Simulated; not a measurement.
**InAg3: stress in a strained cell**

Aim: deform InAg3 (zz strain of -1 %) and compute stress, forces and field gradients with LAPW, PAW and all-electron datasets made for the crystal.

Program: an electronic-structure code. Level of theory: DFT PBEsol, scalar-relativistic. These are calculated values, not measurements.

## (1) The starting structure

Symmetry: Pm-3m, No. 221, cubic system. The conventional cell has a = 4.144 Å, b = 4.144 Å, c = 4.144 Å, α = 90.00°, β = 90.00°, γ = 90.00°. In (site symmetry m-3m) has 12 Ag at 2.93 Å in its first shell of neighbours. Ag (site symmetry 4/mmm) is surrounded by 8 Ag at 2.93 Å and 4 In at 2.93 Å.

Coordinates:

```xyz
4
Lattice="4.1440 0.0000 0.0000 0.0000 4.1440 0.0000 0.0000 0.0000 4.1440" Properties=species:S:1:pos:R:3 pbc="T T T"
In    0.0000    0.0000    0.0000
Ag    0.0000    2.0720    2.0720
Ag    2.0720    0.0000    2.0720
Ag    2.0720    2.0720    0.0000
```

Atoms are numbered in the order of the input: In1, Ag2, Ag3, Ag4.

## (2) After the deformation

Space group Pm-3m before, P4/mmm after.

## (3) All-electron LAPW

The input, input.yaml:

```yaml
crystal:
  lattice:
    - [4.144, 0.0, 0.0]
    - [0.0, 4.144, 0.0]
    - [0.0, 0.0, 4.10256]
  atoms:
    - { symbol: In, position: [0.0, 0.0, 0.0] }
    - { symbol: Ag, position: [0.0, 0.5, 0.5] }
    - { symbol: Ag, position: [0.5, 0.0, 0.5] }
    - { symbol: Ag, position: [0.5, 0.5, 0.0] }
kpoints:
  mp_grid: { grid: [9, 9, 9] }
  band_path:
    path:
      - [0.0, 0.0, 0.0]
      - [0.0, 0.5, 0.0]
      - [0.5, 0.5, 0.0]
      - [0.0, 0.0, 0.0]
      - [0.0, 0.0, 0.5]
      - [0.0, 0.5, 0.5]
      - [0.5, 0.5, 0.5]
      - [0.0, 0.0, 0.5]
      - [0.0, 0.5, 0.0]
    npoints: 5
scf:
  occupations: { method: fermi_dirac, width: 0.05 }
hamiltonian:
  xc: pbesol
  pseudopotentials: { kind: all_electron, lapw: { basis_error: 0.0005 } }
output:
  forces: true
  stress: true
  eigenvalues: true
```

The run is started by

```console
$ dft run input.yaml --threads 1 --pin off --max-ram 4096MiB --backend cpu --events-out ev --progress --plain --runs-dir out
```

The log of the run (excerpt; [...] marks lines left out):

```text
LAPW: plane waves up to 8.148 Å⁻¹, error target 5.0e-4 eV per atom; small_component_spin mean_spin; Ag in spheres of 1.458 Å, 19 of its electrons in bands, Dirac shells []; In in spheres of 1.458 Å, 21 of its electrons in bands, Dirac shells []
[...]
Pseudopotentials: kind: all_electron
Pseudopotential: In, LAPW, valence charge 21, Koelling and Harmon's equation, gaussian nucleus
Pseudopotential: Ag, LAPW, valence charge 19, Koelling and Harmon's equation, gaussian nucleus
Functional definition: PBEsol
[...]
Crystal: 4 atoms, lattice volume = 70.452 Å³
Basis set: ecut = 252.92938055434684 eV, 619 PW (Γ), exchange–correlation at level 2
Bands: 47, of which v1, the nominal top of the filled ones, is band 39 counted from 1 (38 counted from 0)
Symmetry: 16 space group operations
Space group: P4/mmm (ITA 123), of the structure as read, at distance tolerance 4.1e-5 Å
k-points: 75 of 729
[...]
SCF iter   1: F=—  HF=-593738.993388 eV  |F-HF|=—  |Δ(HF+E_count)|=         —  Δρ=2.19e-2  dr2=2.73e-1  ethr=3.48e-4  ⟨swp⟩=2.4  Hψ=24778  notcnv=0
[...]
the basis was enlarged: its passes take 164.0 KiB over the memory plan, 1 of 1 planned eigensolver slots
[...]
SCF iter  10: F=-593737.812657 eV  HF=-593737.812657 eV  |F-HF|=3.60e-8  |Δ(HF+E_count)|=   4.66e-9  Δρ=6.57e-6  dr2=6.25e-8  ethr=9.00e-10  ⟨swp⟩=2.0  Hψ=10219  notcnv=0
[...]
the search or the solves at the SCF's close seem to have found levels that the self-consistency loop had missed (the run counts 1). By its estimate they hold under 1e-12 electrons; where the run keeps them, the occupations were computed again with them
NSCF: frozen V_eff on 41 k-points
SCF converged after 10 iterations
Free energy (F): -593737.812657 eV
[...]
E sigma→0 (E₀):  -593737.803506 eV
Entropy (-TS):   -0.018304 eV (-4.576 meV/atom)
Fermi energy:    19.151669 eV
[...]
--- Forces (eV/Å), atoms counted from 1 ---
  atom   1  In    -0.00000000     0.00000000     0.00000000
  atom   2  Ag     0.00000000     0.00000000     0.00000000
  atom   3  Ag    -0.00000000     0.00000000     0.00000000
  atom   4  Ag     0.00000000     0.00000000     0.00000000
[...]
--- Stress (GPa, compression-positive) ---
        0.831203       0.000000       0.000000
        0.000000       0.831203       0.000000
        0.000000       0.000000       0.564726
  P = ⅓ Tr σ = 0.7424 GPa (7.424 kbar)
--- Band table (eV; the first three rows and the last of 75) ---
[...]
```

Wall time 99 s (1 thread of Arm Neoverse V1, shared host); peak memory 0.81 GiB.

In short: pressure 0.74 GPa; no gap.

## (4) PAW on the default files

The input, input.yaml:

```yaml
crystal:
  lattice:
    - [4.144, 0.0, 0.0]
    - [0.0, 4.144, 0.0]
    - [0.0, 0.0, 4.10256]
  atoms:
    - { symbol: In, position: [0.0, 0.0, 0.0] }
    - { symbol: Ag, position: [0.0, 0.5, 0.5] }
    - { symbol: Ag, position: [0.5, 0.0, 0.5] }
    - { symbol: Ag, position: [0.5, 0.5, 0.0] }
kpoints:
  mp_grid: { grid: [9, 9, 9] }
scf:
  occupations: { method: fermi_dirac, width: 0.05 }
hamiltonian:
  xc: pbesol
  pseudopotentials: { kind: paw }
output:
  forces: true
  stress: true
  eigenvalues: true
  efg: { contact_densities: true }
```

The run is started by

```console
$ dft run input.yaml --threads 1 --pin off --max-ram 4096MiB --backend cpu --events-out ev --progress --plain --runs-dir out
```

The log of the run (excerpt; [...] marks lines left out):

```text
Ag, In: output.efg is read without spin–orbit coupling, which moves field gradients at and beside such atoms by some per cent and up to a factor of two; PAW files take it under magnetization.noncollinear and magnetization.spin_orbit
[...]
Pseudopotentials: kind: paw
Pseudopotential: In, paw, valence charge 13, recommended cutoff 420 eV (normal)
Pseudopotential: Ag, paw, valence charge 19, recommended cutoff 420 eV (normal)
[... 1 set-up line as earlier in the session ...]
[...]
Crystal: 4 atoms, lattice volume = 70.452 Å³
Basis set: ecut = 420 eV, 1357 PW (Γ), exchange–correlation on 60×60×60 points (8 copies of the dense FFT grid, shifted against one another)
Bands: 42, of which v1, the nominal top of the filled ones, is band 35 counted from 1 (34 counted from 0)
[... 2 set-up lines as earlier in the session ...]
k-points: 75 of 729
[...]
--- Stress (GPa, compression-positive) ---
        0.842954       0.000000       0.000000
        0.000000       0.842954       0.000000
        0.000000       0.000000       0.576052
  P = ⅓ Tr σ = 0.7540 GPa (7.540 kbar)
--- PAW observables at the nuclei: V_zz in 10²¹ V/m², potentials from the cell's mean, atoms counted from 1 ---
  atom   1  In V_zz =    +0.466129   η = 0.0000   by run symmetry: allowed
            electrostatic potential = -7945.660845 V   contact ρ = 1131360.178410 e/Å³
  atom   2  Ag V_zz =    -4.021756   η = 0.0971   by run symmetry: allowed
            electrostatic potential = -7482.859459 V   contact ρ = 946999.987783 e/Å³
  atom   3  Ag V_zz =    -4.021756   η = 0.0971   by run symmetry: allowed
            electrostatic potential = -7482.859459 V   contact ρ = 946999.987783 e/Å³
  atom   4  Ag V_zz =    -3.391690   η = 0.0000   by run symmetry: allowed
            electrostatic potential = -7482.874804 V   contact ρ = 946999.809394 e/Å³
--- Band table (eV; the first three rows and the last of 75) ---
[...]
```

Run time: 13 s. Hardware: 1 thread of Arm Neoverse V1, shared host; peak memory 0.49 GiB.

In short: pressure 0.75 GPa; no gap; Vzz In1 0.47 (η = 0.00), Ag2 -4.02 (η = 0.10), Ag4 -3.39 (η = 0.00) (10²¹ V/m²).

## (5) Datasets made for this crystal

input.yaml: that of step 4 with these lines changed.

```diff
@@ -16,3 +16,3 @@
   xc: pbesol
-  pseudopotentials: { kind: paw }
+  pseudopotentials: { kind: all_electron, datasets: crystal }
 output:
```

The run is started by

```console
$ dft run input.yaml --threads 1 --pin off --max-ram 4096MiB --backend cpu --events-out ev --progress --plain --runs-dir out
```

The log of the run (excerpt; [...] marks lines left out):

```text
[...]
band count auto-derived: 29 (N_el = 46.0; filled up to band 23; 28 by the electrons, moments and atoms)
Ag, In: output.efg is read without spin–orbit coupling, which moves field gradients at and beside such atoms by some per cent and up to a factor of two; PAW files take it under magnetization.noncollinear and magnetization.spin_orbit
[...]
[... 1 set-up line as earlier in the session ...]
Pseudopotential: In, paw, valence charge 13, recommended cutoff 260 eV (normal), Koelling and Harmon's equation, gaussian nucleus
Pseudopotential: Ag, paw, valence charge 11, recommended cutoff 260 eV (normal), Koelling and Harmon's equation, gaussian nucleus
[... 1 set-up line as earlier in the session ...]
[...]
Crystal: 4 atoms, lattice volume = 70.452 Å³
Basis set: ecut = 260 eV, 691 PW (Γ), exchange–correlation on 48×48×48 points (8 copies of the dense FFT grid, shifted against one another)
[...]
--- Stress (GPa, compression-positive) ---
        0.827330       0.000000       0.000000
        0.000000       0.827330       0.000000
        0.000000       0.000000       0.561049
  P = ⅓ Tr σ = 0.7386 GPa (7.386 kbar)
--- PAW observables at the nuclei: V_zz in 10²¹ V/m², potentials from the cell's mean, atoms counted from 1 ---
  atom   1  In V_zz =    +0.472313   η = 0.0000   by run symmetry: allowed
            electrostatic potential = -7943.716259 V   contact ρ = 1131290.222625 e/Å³
  atom   2  Ag V_zz =    -4.031145   η = 0.0979   by run symmetry: allowed
            electrostatic potential = -7480.957560 V   contact ρ = 946993.495701 e/Å³
  atom   3  Ag V_zz =    -4.031145   η = 0.0979   by run symmetry: allowed
            electrostatic potential = -7480.957560 V   contact ρ = 946993.495684 e/Å³
  atom   4  Ag V_zz =    -3.395895   η = 0.0000   by run symmetry: allowed
            electrostatic potential = -7480.973447 V   contact ρ = 946993.321488 e/Å³
--- Band table (eV; the first three rows and the last of 75) ---
[... band rows left out ...]
[...]
```

It took 25 s on 1 thread of Arm Neoverse V1, shared host; peak memory 0.73 GiB.

Read from it: pressure 0.74 GPa; no gap; Vzz In1 0.47 (η = 0.00), Ag2 -4.03 (η = 0.10), Ag4 -3.40 (η = 0.00) (10²¹ V/m²).

## (6) Side by side

Stress (GPa, compression positive):

```csv
method,xx,yy,zz,yz,xz,xy
LAPW,0.83,0.83,0.56,0.00,0.00,0.00
PAW,0.84,0.84,0.58,0.00,0.00,0.00
crystal datasets,0.83,0.83,0.56,0.00,0.00,0.00
```

| method | pressure (GPa) | Vzz In1 (10²¹ V/m²) | Vzz Ag2 (10²¹ V/m²) | Vzz Ag4 (10²¹ V/m²) | SCF cycles, by the record's count |
| --- | --- | --- | --- | --- | --- |
| LAPW | 0.74 | – | – | – | 10 |
| PAW | 0.75 | 0.47 | -4.02 | -3.39 | 7 |
| crystal datasets | 0.74 | 0.47 | -4.03 | -3.40 | 10 |

## (7) Summary of results

| quantity | value |
| --- | --- |
| pressure | LAPW 0.74, PAW 0.75, crystal datasets 0.74 GPa |
| largest shear or deviatoric stress (LAPW) | 0.18 GPa |

The largest part of the stress beyond the pressure is 0.18 GPa in size, in the zz component; the atoms are carried along and not relaxed. No run of the undeformed cell stands beside it, so pressure and stress hold what the given cell had before the change, as far as its symmetry allows. PAW: stress within 0.02 GPa of LAPW. Crystal datasets: stress within 0.01 GPa of LAPW.
